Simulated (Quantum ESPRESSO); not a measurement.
# LiO (P1) in Quantum ESPRESSO: reference runs

Aim: a first look at LiO with PBE, on the cell as given.

Program: Quantum ESPRESSO 7.5. These are calculated values, not measurements. Logs are shortened: lines on timing, memory, paths and dates and some standing lists are left out, and cuts for length are marked.

**1. Starting point**

The typed cell holds 4 atoms: a = 2.538 Å, b = 2.538 Å, c = 5.076 Å, α = 90.00°, β = 90.00°, γ = 90.00°.

The cell comes from a database or a generator and needn't be the stable form of this composition.

**2. Single point, PBE**

File pw.in:

```
&CONTROL
  calculation = 'scf'
  prefix = 'pwscf'
  outdir = './tmp'
  pseudo_dir = './pseudo'
  tprnfor = .true.
  tstress = .true.
  disk_io = 'low'
/
&SYSTEM
  ibrav = 0
  nat = 4
  ntyp = 2
  ecutwfc = 55
  ecutrho = 440
  nbnd = 15
  occupations = 'smearing'
  smearing = 'fd'
  degauss = 0.00367493
/
&ELECTRONS
  conv_thr = 8d-10
  electron_maxstep = 120
  mixing_beta = 0.5
/
ATOMIC_SPECIES
Li     6.9400 li_pbe_v1.4.uspp.F.UPF
O     15.9990 O.pbe-n-kjpaw_psl.0.1.UPF
CELL_PARAMETERS angstrom
   2.5381210000    0.0000000000    0.0000000000
   0.0000000000    2.5381210000    0.0000000000
   0.0000000000    0.0000000000    5.0762420000
ATOMIC_POSITIONS crystal
Li     0.4857851200    0.4959634600    0.2536328000
Li     0.4869845000    0.5316814100    0.7560033100
O      0.0150364800    0.9908798700    0.9932732000
O      0.0121939100    0.9814752600    0.4970906900
K_POINTS automatic
10 10 5 0 0 0
```

File pp_density.in:

```
&INPUTPP
  prefix = 'pwscf'
  outdir = './tmp'
  filplot = 'density.dat'
  plot_num = 0
/
&PLOT
  nfile = 1
  filepp(1) = 'density.dat'
  iflag = 3
  output_format = 6
  fileout = 'density.cube'
/
```

File pp_potential.in:

```
&INPUTPP
  prefix = 'pwscf'
  outdir = './tmp'
  filplot = 'potential.dat'
  plot_num = 11
/
&PLOT
  nfile = 1
  filepp(1) = 'potential.dat'
  iflag = 3
  output_format = 6
  fileout = 'potential.cube'
/
```

Potentials or basis: SSSP 1.3 efficiency PBE.

Command:

```
> OMP_NUM_THREADS=1 pw.x -in pw.in > pw.out
> OMP_NUM_THREADS=1 pp.x -in pp_density.in > pp_density.out
> OMP_NUM_THREADS=1 pp.x -in pp_potential.in > pp_potential.out
```

pw.out:

```text
This program is part of the open-source Quantum ESPRESSO suite
     for quantum simulation of materials; please cite
         "P. Giannozzi et al., J. Phys.:Condens. Matter 21 395502 (2009);
         "P. Giannozzi et al., J. Phys.:Condens. Matter 29 465901 (2017);
         "P. Giannozzi et al., J. Chem. Phys. 152 154105 (2020);
     in publications or presentations arising from this work. More details at

     file O.pbe-n-kjpaw_psl.0.1.UPF: wavefunction(s)  2P renormalized

     G-vector sticks info
     --------------------
     sticks:   dense  smooth     PW     G-vecs:    dense   smooth      PW
     Sum         797     405    129                34317    12105    2153

     Using Slab Decomposition

     bravais-lattice index     =            0
     lattice parameter (alat)  =       4.7964  a.u.
     unit-cell volume          =     220.6803 (a.u.)^3
     number of atoms/cell      =            4
     number of atomic types    =            2
     number of electrons       =        18.00
     number of Kohn-Sham states=           15
     kinetic-energy cutoff     =      55.0000  Ry
     charge density cutoff     =     440.0000  Ry
     scf convergence threshold =      8.0E-10
     mixing beta               =       0.5000
     number of iterations used =            8  plain     mixing
     Exchange-correlation= SLA  PW   PBX  PBC
                           (   1   4   3   4   0   0   0)

     celldm(1)=   4.796354  celldm(2)=   0.000000  celldm(3)=   0.000000
     celldm(4)=   0.000000  celldm(5)=   0.000000  celldm(6)=   0.000000

     crystal axes: (cart. coord. in units of alat)
               a(1) = (   1.000000   0.000000   0.000000 )
               a(2) = (   0.000000   1.000000   0.000000 )
               a(3) = (   0.000000   0.000000   2.000000 )

     reciprocal axes: (cart. coord. in units 2 pi/alat)
               b(1) = (  1.000000  0.000000  0.000000 )
               b(2) = (  0.000000  1.000000  0.000000 )
               b(3) = (  0.000000  0.000000  0.500000 )

     PseudoPot. # 1 for Li read from file:
     li_pbe_v1.4.uspp.F.UPF
     Pseudo is Ultrasoft, Zval =  3.0
     Generated by new atomic code, or converted to UPF format
     Using radial grid of  751 points,  5 beta functions with:
                l(1) =   0
                l(2) =   0
                l(3) =   0
                l(4) =   1
                l(5) =   1
     Q(r) pseudized with 10 coefficients,  rinner =    1.150   1.150   1.150

     PseudoPot. # 2 for O  read from file:
     O.pbe-n-kjpaw_psl.0.1.UPF
     Pseudo is Projector augmented-wave + core cor, Zval =  6.0
     Generated using "atomic" code by A. Dal Corso  v.5.0.99 svn rev. 10869
     Shape of augmentation charge: BESSEL
     Using radial grid of 1095 points,  4 beta functions with:
                l(1) =   0
                l(2) =   0
                l(3) =   1
                l(4) =   1
     Q(r) pseudized with 0 coefficients

     atomic species   valence    mass     pseudopotential
     Li                3.00     6.94000     Li( 1.00)
     O                 6.00    15.99900     O ( 1.00)

     No symmetry found

   Cartesian axes

     site n.     atom                  positions (alat units)
         1        Li     tau(   1) = (   0.4857851   0.4959635   0.5072656  )
         2        Li     tau(   2) = (   0.4869845   0.5316814   1.5120066  )
         3        O      tau(   3) = (   0.0150365   0.9908799   1.9865464  )
         4        O      tau(   4) = (   0.0121939   0.9814753   0.9941814  )

     number of k points=   252  Fermi-Dirac smearing, width (Ry)=  0.0037

     Number of k-points >= 100: set verbosity='high' to print them.

     Dense  grid:    34317 G-vectors     FFT dimensions: (  36,  36,  72)

     Smooth grid:    12105 G-vectors     FFT dimensions: (  24,  24,  45)

     Check: negative core charge=   -0.000001

     Initial potential from superposition of free atoms

     starting charge      17.0985, renormalised to      18.0000
     Starting wfcs are   18 randomized atomic wfcs

     Self-consistent Calculation

     iteration #  1     ecut=    55.00 Ry     beta= 0.50
     Davidson diagonalization with overlap
     ethr =  1.00E-02,  avg # of iterations =  2.9

     Threshold (ethr) on eigenvalues was too large:
     Diagonalizing with lowered threshold

     Davidson diagonalization with overlap
     ethr =  3.78E-04,  avg # of iterations =  2.2

     total energy              =    -112.26534220 Ry
     estimated scf accuracy    <       0.07248864 Ry

     iteration #  2     ecut=    55.00 Ry     beta= 0.50
     Davidson diagonalization with overlap
     ethr =  4.03E-04,  avg # of iterations =  1.5

     total energy              =    -112.21883797 Ry
     estimated scf accuracy    <       0.68381827 Ry

     iteration #  3     ecut=    55.00 Ry     beta= 0.50
     Davidson diagonalization with overlap
     ethr =  4.03E-04,  avg # of iterations =  1.0

     total energy              =    -112.25658790 Ry
     estimated scf accuracy    <       0.27416178 Ry

     iteration #  4     ecut=    55.00 Ry     beta= 0.50
     Davidson diagonalization with overlap
     ethr =  4.03E-04,  avg # of iterations =  1.0

     total energy              =    -112.26898169 Ry
     estimated scf accuracy    <       0.00866862 Ry

     iteration #  5     ecut=    55.00 Ry     beta= 0.50
     Davidson diagonalization with overlap
     ethr =  4.82E-05,  avg # of iterations =  1.9

     total energy              =    -112.26949194 Ry
     estimated scf accuracy    <       0.00005954 Ry

     iteration #  6     ecut=    55.00 Ry     beta= 0.50
     Davidson diagonalization with overlap
     c_bands:  1 eigenvalues not converged
     ethr =  3.31E-07,  avg # of iterations =  6.5

     total energy              =    -112.26953406 Ry
     estimated scf accuracy    <       0.00005672 Ry

     iteration #  7     ecut=    55.00 Ry     beta= 0.50
     Davidson diagonalization with overlap
     ethr =  3.15E-07,  avg # of iterations =  1.0

     total energy              =    -112.26953781 Ry
     estimated scf accuracy    <       0.00000615 Ry

     iteration #  8     ecut=    55.00 Ry     beta= 0.50
     Davidson diagonalization with overlap
     ethr =  3.42E-08,  avg # of iterations =  1.1

     total energy              =    -112.26953827 Ry
     estimated scf accuracy    <       0.00000015 Ry

     iteration #  9     ecut=    55.00 Ry     beta= 0.50
     Davidson diagonalization with overlap
     ethr =  8.59E-10,  avg # of iterations =  3.4

     total energy              =    -112.26953834 Ry
     estimated scf accuracy    <       0.00000002 Ry

     iteration # 10     ecut=    55.00 Ry     beta= 0.50
     Davidson diagonalization with overlap
     ethr =  1.27E-10,  avg # of iterations =  1.7

     End of self-consistent calculation

     Number of k-points >= 100: set verbosity='high' to print the bands.

     the Fermi energy is     3.4540 ev

!    total energy              =    -112.26953835 Ry
     estimated scf accuracy    <          3.7E-10 Ry
     smearing contrib. (-TS)   =      -0.00211744 Ry
     internal energy E=F+TS    =    -112.26742091 Ry

     The total energy is F=E-TS. E is the sum of the following terms:
     one-electron contribution =     -25.89377076 Ry
     hartree contribution      =      19.42820689 Ry
     xc contribution           =     -21.51982754 Ry
     ewald contribution        =     -65.20515152 Ry
     one-center paw contrib.   =     -19.07687797 Ry

     convergence has been achieved in  10 iterations

     Forces acting on atoms (cartesian axes, Ry/au):

     atom    1 type  1   force =     0.00300117   -0.00229817   -0.00117763
     atom    2 type  1   force =     0.00371824   -0.00458425   -0.00345954
     atom    3 type  2   force =    -0.00377585    0.00311792    0.00580430
     atom    4 type  2   force =    -0.00294356    0.00376450   -0.00116712

     Total force =     0.012015     Total SCF correction =     0.000006

     Computing stress (Cartesian axis) and pressure

          total   stress  (Ry/bohr**3)                   (kbar)     P=      -40.15
  -0.00027246  -0.00002298  -0.00001608          -40.08       -3.38       -2.36
  -0.00002298  -0.00027790   0.00001703           -3.38      -40.88        2.51
  -0.00001608   0.00001703  -0.00026844           -2.36        2.51      -39.49

=------------------------------------------------------------------------------=
   JOB DONE.
=------------------------------------------------------------------------------=
```

Wall time 41 s (1 thread of Intel Xeon Platinum 8488C (Sapphire Rapids), shared host); peak memory 0.16 GiB.

Results:

| Quantity | Value |
| --- | --- |
| Free energy | -1527.5049 eV |
| Pressure | -4.0 GPa |
| Largest force | 0.195 eV/Å |
| Band gap on the k mesh | none (metal or under the smearing width) |

Forces on the atoms (eV/Å):
```
Li   0.077 -0.059 -0.030
Li   0.096 -0.118 -0.089
O   -0.097  0.080  0.149
O   -0.076  0.097 -0.030
```

Stress tensor (GPa, compression positive):
```
-4.01 -0.34 -0.24
-0.34 -4.09  0.25
-0.24  0.25 -3.95
```
